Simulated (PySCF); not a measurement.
# AlBr⁺: the SCF solver's settings

Aim: find out which solver settings change the answer for AlBr⁺.

Method: each script names its method and basis; program: PySCF 2.14.0.

7 further runs of the same task are left out: 7 that didn't finish.

### 1 The starting structure

AlBr⁺: 2 atoms, charge 1, spin multiplicity 2.

Bond lengths: Al1–Br2 2.772 Å.

### 2 Base script

input.py

```python
from pyscf import gto, dft

mol = gto.M(
    atom='Al 0 0 0; Br 0 0 2.772',
    basis='lanl2dz',
    ecp={'Al': 'lanl2dz', 'Br': 'lanl2dz'},
    charge=1,
    spin=1,
    verbose=4,
)
mf = dft.ROKS(mol, xc='o3lyp')
mf = mf.newton()
mf.kernel()
mf.dip_moment()
print('orbital energies (hartree):', mf.mo_energy[..., max(0, mol.nelec[1]-3):mol.nelec[0]+3].round(4))
```

Started as:

```console
> OMP_NUM_THREADS=1 python input.py
```

The log of this run is left out.

Base result: E(SCF) = -14.855238 Eh, 5 macro-iterations.

The bond length is a typed value, not an optimised one. The dipole of an ion depends on the origin.

### 3 Initial guess mod_huckel

Run 1 changes initial guess: minao → mod_huckel.

input.py: that of step 2 with these lines changed.

```diff
@@ -11,2 +11,3 @@
 mf = dft.ROKS(mol, xc='o3lyp')
+mf.init_guess = 'mod_huckel'
 mf = mf.newton()
```

Started as:

```console
> OMP_NUM_THREADS=1 python input.py
```

What it wrote:

```text
PySCF version 2.14.0

[INPUT] verbose = 4
[INPUT] num. atoms = 2
[INPUT] num. electrons = 9
[INPUT] charge = 1
[INPUT] spin (= nelec alpha-beta = 2S) = 1
[INPUT] symmetry False subgroup None
[INPUT] Mole.unit = angstrom
[INPUT] Symbol           X                Y                Z      unit          X                Y                Z       unit  Magmom
[INPUT]  1 Al     0.000000000000   0.000000000000   0.000000000000 AA    0.000000000000   0.000000000000   0.000000000000 Bohr   0.0
[INPUT]  2 Br     0.000000000000   0.000000000000   2.772000000000 AA    0.000000000000   0.000000000000   5.238320817294 Bohr   0.0

nuclear repulsion = 4.00891826454546
number of shells = 8
number of NR pGTOs = 24
number of NR cGTOs = 16
basis = lanl2dz
ecp = {'Al': 'lanl2dz', 'Br': 'lanl2dz'}

******** <class 'pyscf.soscf.newton_ah.SecondOrderROKS'> ********
method = SecondOrderROKS
initial guess = mod_huckel
damping factor = 0
level_shift factor = 0
DIIS = <class 'pyscf.scf.diis.CDIIS'>
diis_start_cycle = 1
diis_space = 8
diis_damp = 0
SCF conv_tol = 1e-09
SCF conv_tol_grad = None
SCF max_cycles = 50
direct_scf = True
direct_scf_tol = 1e-13
num. doubly occ = 4  num. singly occ = 1
XC library pyscf.dft.libxc version 7.0.0
    S. Lehtola, C. Steigemann, M. J.T. Oliveira, and M. A.L. Marques.,  SoftwareX 7, 1–5 (2018)
XC functionals = o3lyp
    W.-M. Hoe, A. J. Cohen, and N. C. Handy.,  Chem. Phys. Lett. 341, 319–328 (2001)
    A. J. Cohen and N. C. Handy.,  Mol. Phys. 99, 607 (2001)
radial grids:
    Treutler-Ahlrichs [JCP 102, 346 (1995); DOI:10.1063/1.469408] (M4) radial grids

becke partition: Becke, JCP 88, 2547 (1988); DOI:10.1063/1.454033
pruning grids: <function nwchem_prune>
grids dens level: 3
symmetrized grids: False
atomic radii adjust function: <function treutler_atomic_radii_adjust>
small_rho_cutoff = 0
******** <class 'pyscf.dft.roks.ROKS'> Newton solver flags ********
SCF tol = 1e-09
conv_tol_grad = None
max. SCF cycles = 50
direct_scf = True
direct_scf_tol = 1e-13
max_cycle_inner = 12
max_stepsize = 0.05
ah_start_tol = 1e+09
ah_level_shift = 0
ah_conv_tol = 1e-12
ah_lindep = 1e-14
ah_start_cycle = 1
ah_max_cycle = 40
ah_grad_trust_region = 2.5
kf_interval = 4
kf_trust_region = 5
canonicalization = True
Set conv_tol_grad to 3.16228e-05
Initial guess from on-the-fly Huckel, doi:10.1021/acs.jctc.8b01089,
employing the updated GWH rule from doi:10.1021/ja00480a005.
Initial guess from on-the-fly Huckel, doi:10.1021/acs.jctc.8b01089,
employing the updated GWH rule from doi:10.1021/ja00480a005.
Spherically averaged atomic HF for {'Al', 'Br'}

******** <class 'pyscf.scf.atom_hf.AtomSphAverageRHF'> ********
method = AtomSphAverageRHF
initial guess = minao
damping factor = 0
level_shift factor = 0
DIIS = <class 'pyscf.scf.diis.CDIIS'>
diis_start_cycle = 1
diis_space = 8
diis_damp = 0
SCF conv_tol = 1e-09
SCF conv_tol_grad = None
SCF max_cycles = 50
direct_scf = True
direct_scf_tol = 1e-13
atom = Al
Set gradient conv threshold to 3.16228e-05
Initial guess from minao.
init E= -1.14725366336916
cycle= 1 E= -1.76479716377441  delta_E= -0.618  |g|=    0  |ddm|= 1.87
cycle= 2 E= -1.76857110663006  delta_E= -0.00377  |g|=    0  |ddm|= 0.125
cycle= 3 E= -1.76859212330749  delta_E= -2.1e-05  |g|=    0  |ddm|= 0.0111
cycle= 4 E= -1.76859256372127  delta_E= -4.4e-07  |g|=    0  |ddm|= 0.00132
cycle= 5 E= -1.76859256372146  delta_E= -1.83e-13  |g|=    0  |ddm|= 4.58e-07
Extra cycle  E= -1.76859256372154  delta_E= -8.17e-14  |g|=    0  |ddm|= 5.68e-07
Atomic HF for atom  Al  converged. SCF energy = -1.76859256372154

******** <class 'pyscf.scf.atom_hf.AtomSphAverageRHF'> ********
method = AtomSphAverageRHF
initial guess = minao
damping factor = 0
level_shift factor = 0
DIIS = <class 'pyscf.scf.diis.CDIIS'>
diis_start_cycle = 1
diis_space = 8
diis_damp = 0
SCF conv_tol = 1e-09
SCF conv_tol_grad = None
SCF max_cycles = 50
direct_scf = True
direct_scf_tol = 1e-13
atom = Br
Set gradient conv threshold to 3.16228e-05
Initial guess from minao.
init E= -1.90156107524591
cycle= 1 E= -12.7204954729653  delta_E= -10.8  |g|=    0  |ddm|= 3.56
cycle= 2 E= -12.7484868375024  delta_E= -0.028  |g|=    0  |ddm|= 0.383
cycle= 3 E= -12.7486675554455  delta_E= -0.000181  |g|=    0  |ddm|= 0.0339
cycle= 4 E= -12.7486696126045  delta_E= -2.06e-06  |g|=    0  |ddm|= 0.00333
cycle= 5 E= -12.7486696126055  delta_E= -1.04e-12  |g|=    0  |ddm|= 1.3e-06
Extra cycle  E= -12.7486696126059  delta_E= -4.12e-13  |g|=    0  |ddm|= 1.62e-06
Atomic HF for atom  Br  converged. SCF energy = -12.7486696126059

[... the frontier-level lines of each cycle are left out ...]


tot grids = 39608
Initial guess E= -13.8809692455904  |g|= 1.36496
macro= 0  E= -14.5408089916579  delta_E= -0.65984  |g|= 0.664091  2 KF 14 JK
macro= 1  E= -14.8082287534057  delta_E= -0.26742  |g|= 0.259815  3 KF 14 JK
macro= 2  E= -14.8488432814602  delta_E= -0.0406145  |g|= 0.052216  3 KF 9 JK
macro= 3  E= -14.8495039104388  delta_E= -0.000660629  |g|= 0.000199163  3 KF 12 JK
macro= 4  E= -14.8495039102203  delta_E= 2.18506e-10  |g|= 1.94092e-05  1 KF 5 JK
Canonicalize SCF orbitals
macro X = 5  E=-14.8495039102203  |g|= 1.94092e-05  total 13 KF 60 JK
converged SCF energy = -14.8495039102203

WARN: System has nonzero charge 1; the dipole moment is origin-dependent.
Location of origin: [0. 0. 0.]

Dipole moment(X, Y, Z, Debye): -0.00001, -0.00000,  3.53898
orbital energies (hartree): [-0.5916 -0.5212 -0.4865 -0.5233 -0.3032 -0.3008 -0.2586]
```

It took 2.8 s on 1 thread of Arm Neoverse V2, shared host.

Result: E(SCF) = -14.849504 Eh (+0.1560 eV from the base), 5 macro-iterations.

### 4 DIIS space off

Run 2 changes DIIS space: default → off.

input.py: that of step 2 with these lines changed.

```diff
@@ -11,2 +11,3 @@
 mf = dft.ROKS(mol, xc='o3lyp')
+mf.diis = False
 mf = mf.newton()
```

Started as:

```console
> OMP_NUM_THREADS=1 python input.py
```

What it wrote:

```text
[... 25 set-up lines left out, the same as in an earlier log ...]
DIIS disabled
[... 39 set-up lines left out, the same as in an earlier log ...]
tot grids = 39608
  HOMO = -0.0454357416441737  LUMO = 0.0126468521770015  gap/eV = 1.58051
Initial guess E= -13.6031664013957  |g|= 1.45762
macro= 0  E= -14.7299313075389  delta_E= -1.12676  |g|= 0.503562  3 KF 16 JK
macro= 1  E= -14.8483831292697  delta_E= -0.118452  |g|= 0.094444  3 KF 12 JK
macro= 2  E= -14.8552277644001  delta_E= -0.00684464  |g|= 0.0128679  3 KF 9 JK
macro= 3  E= -14.8552377302458  delta_E= -9.96585e-06  |g|= 0.000171256  2 KF 9 JK
macro= 4  E= -14.855237730255  delta_E= -9.20863e-12  |g|= 1.11331e-05  1 KF 2 JK
Canonicalize SCF orbitals
macro X = 5  E=-14.855237730255  |g|= 1.11331e-05  total 13 KF 54 JK
converged SCF energy = -14.855237730255

WARN: System has nonzero charge 1; the dipole moment is origin-dependent.
Location of origin: [0. 0. 0.]

Dipole moment(X, Y, Z, Debye): -0.00000,  0.00000,  0.51138
orbital energies (hartree): [-0.5963 -0.4848 -0.4848 -0.485  -0.3277 -0.3277 -0.2768]
```

It took 2.6 s on 1 thread of Arm Neoverse V2, shared host.

This run: E(SCF) = -14.855238 Eh (no change), 5 macro-iterations.

### 5 All runs together

```
                     run  E(SCF) (hartree)  from base (eV)   cycles
                    base        -14.855238               0  5 macro
initial guess mod_huckel        -14.849504         +0.1560  5 macro
          DIIS space off        -14.855238          0.0000  5 macro
```

Wall time on 1 thread of Arm Neoverse V2, shared host, start-up included: base 2.7 s; initial guess mod_huckel 2.8 s; DIIS space off 2.6 s.

Distance from each run's final energy (log10 hartree) by cycle:

| run | cycle 1 | cycle 2 | cycle 3 | cycle 5 | cycle 8 | cycle 12 |
| --- | --- | --- | --- | --- | --- | --- |
| base | -0.9 | -2.2 | -5.0 | < -11 | done | done |
| initial guess mod_huckel | -0.5 | -1.4 | -3.2 | < -11 | done | done |
| DIIS space off | -0.9 | -2.2 | -5.0 | < -11 | done | done |

No change of the SCF energy comes from DIIS space off. With initial guess mod_huckel the SCF ends in another solution, 0.16 eV higher: the path to self-consistency decides the state here. The cycles with DIIS space off repeat those of the base digit for digit, so the setting never acted.
